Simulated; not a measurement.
# YbP (Fm-3m): test of the smearing width from a Python script

Aim: a test of the smearing width, for YbP (Fm-3m), run from a script.

Computed with an electronic-structure code through its Python package. Level of theory: DFT PBE, plane waves, PAW.

## Step 1: The system

Symmetry: Fm-3m, No. 225, cubic system. Conventional cell: a = 5.551 Å, b = 5.551 Å, c = 5.551 Å, α = 90.00°, β = 90.00°, γ = 90.00°. Yb (site symmetry m-3m) is surrounded by 6 P at 2.78 Å. Around P (site symmetry m-3m) lie 6 Yb at 2.78 Å.

No structure file is read: the coordinates are typed or built in the script.

## Step 2: The script

Contents of smear_ybp.py:

```python
"""Smearing width test for YbP."""

import csv
import warnings

import dft

warnings.simplefilter("ignore", dft.DeckWarning)

lattice = dft.Lattice.of(
    (0.0, 2.77575, 2.77575),
    (2.77575, 0.0, 2.77575),
    (2.77575, 2.77575, 0.0),
)
sites = [
    ("Yb", (0.5, 0.5, 0.5)),
    ("P", (0.0, 0.0, 0.0)),
]
structure = dft.Crystal(lattice=lattice)
for symbol, position in sites:
    structure = structure.atom(symbol, position)

calculation = (
    structure.calculation()
    .scf(lower_state_search="standard")
    .functional("pbe")
    .basis(39 * dft.Ry, density_ratio=8)
    .pseudopotentials("paw")
    .kpoints(7, center="gamma")
    .band_table()
)

rows = []
for value in [0.5, 0.3, 0.2, 0.1]:
    data = calculation.occupations("fermi_dirac", width=value).run().report
    rows.append((value, data["free_energy_ev"] / len(data["lattice"]["sites"]), data["n_iterations"], data["gap_by_band_count_ev"], data["n_kpoints"]))

with open("smear.csv", "w", newline="") as handle:
    writer = csv.writer(handle)
    writer.writerow(["width (eV)", "F/atom (eV)", "iterations", "gap by band count (eV)", "k-points"])
    writer.writerows([round(v, 5) if isinstance(v, float) else v for v in row] for row in rows)

# the last row is the reference
for row in rows[:-1]:
    shift = 1000 * (row[1] - rows[-1][1])
    print(f"{row[0]}: {shift:+.2f} meV/atom" + ("  (within 2 meV)" if abs(shift) < 2 else ""))
```

## Step 3: What the engine is handed

The package turns the script's settings into the engine's input (first run):

```yaml
crystal:
  lattice:
    - [0.0, 2.77575, 2.77575]
    - [2.77575, 0.0, 2.77575]
    - [2.77575, 2.77575, 0.0]
  atoms:
    - { symbol: Yb, position: [0.5, 0.5, 0.5] }
    - { symbol: P, position: [0.0, 0.0, 0.0] }
basis:
  ecutwfc: 530.622031796766
  ecutrho_ratio: 8
kpoints:
  mp_grid:
    grid: [7, 7, 7]
    shift: [0.0, 0.0, 0.0]
hamiltonian:
  xc: pbe
  pseudopotentials:
    kind: paw
scf:
  lower_state_search: standard
  occupations:
    method: fermi_dirac
    width: 0.5
output:
  eigenvalues: true
```

## Step 4: Running it

Command:

```bash
$ python smear_ybp.py
```

The log of the run:

```text
0.5: -559.00 meV/atom
0.3: -227.79 meV/atom
0.2: -95.39 meV/atom
```

It took 9.1 s on 1 thread, shared host.

File smear.csv afterwards:

```csv
width (eV),F/atom (eV),iterations,gap by band count (eV),k-points
0.5,-7277.13269,8,-2.43176,20
0.3,-7276.80147,10,-2.2262,20
0.2,-7276.66908,9,-2.06305,20
0.1,-7276.57368,8,-1.85615,20
```

## Step 5: What changed from run to run

The engine's inputs for the other runs:

Run 2, against run 1:

```diff
@@ -24 +24 @@
-    width: 0.5
+    width: 0.3
```

Run 3, against run 1:

```diff
@@ -24 +24 @@
-    width: 0.5
+    width: 0.2
```

Run 4, against run 1:

```diff
@@ -24 +24 @@
-    width: 0.5
+    width: 0.1
```

Lines on the test bed's own set-up are left out of the output.

## Step 6: What each run gave

One row for each of the 4 runs:

```tsv
run	width (eV)	energy from run 4 (meV/atom)	the same at zero width (meV/atom)	SCF cycles	CPU time (s)
1	0.5	-559.00	-132.61	8	1.7
2	0.3	-227.79	-43.14	10	2.1
3	0.2	-95.39	-11.70	9	2.1
4	0.1	0.00	0.00	8	1.9
```

Energies are free energies F = E - TS of the smeared occupations. 

## Step 7: Results

```
                              quantity            value
                         runs compared                4
       last run but one, from the last  -95.39 meV/atom
within 5 meV/atom of the last run from   no earlier run
```

Going from 0.1 to 0.5 eV changes F by -559.0 meV an atom. Reading the output:
- Semilocal functionals put the nearly full 4f shell of Yb too close to the Fermi level.
- For a metal this k-point mesh is coarse: on a finer one energies can move by several to tens of meV an atom and pressures by half a GPa or more, differences at one mesh by less.
- The smearing is wide enough that free energy and stress hold a thermal part of the electrons.
- The narrowest width needs the finest mesh, so the last row is no converged reference.
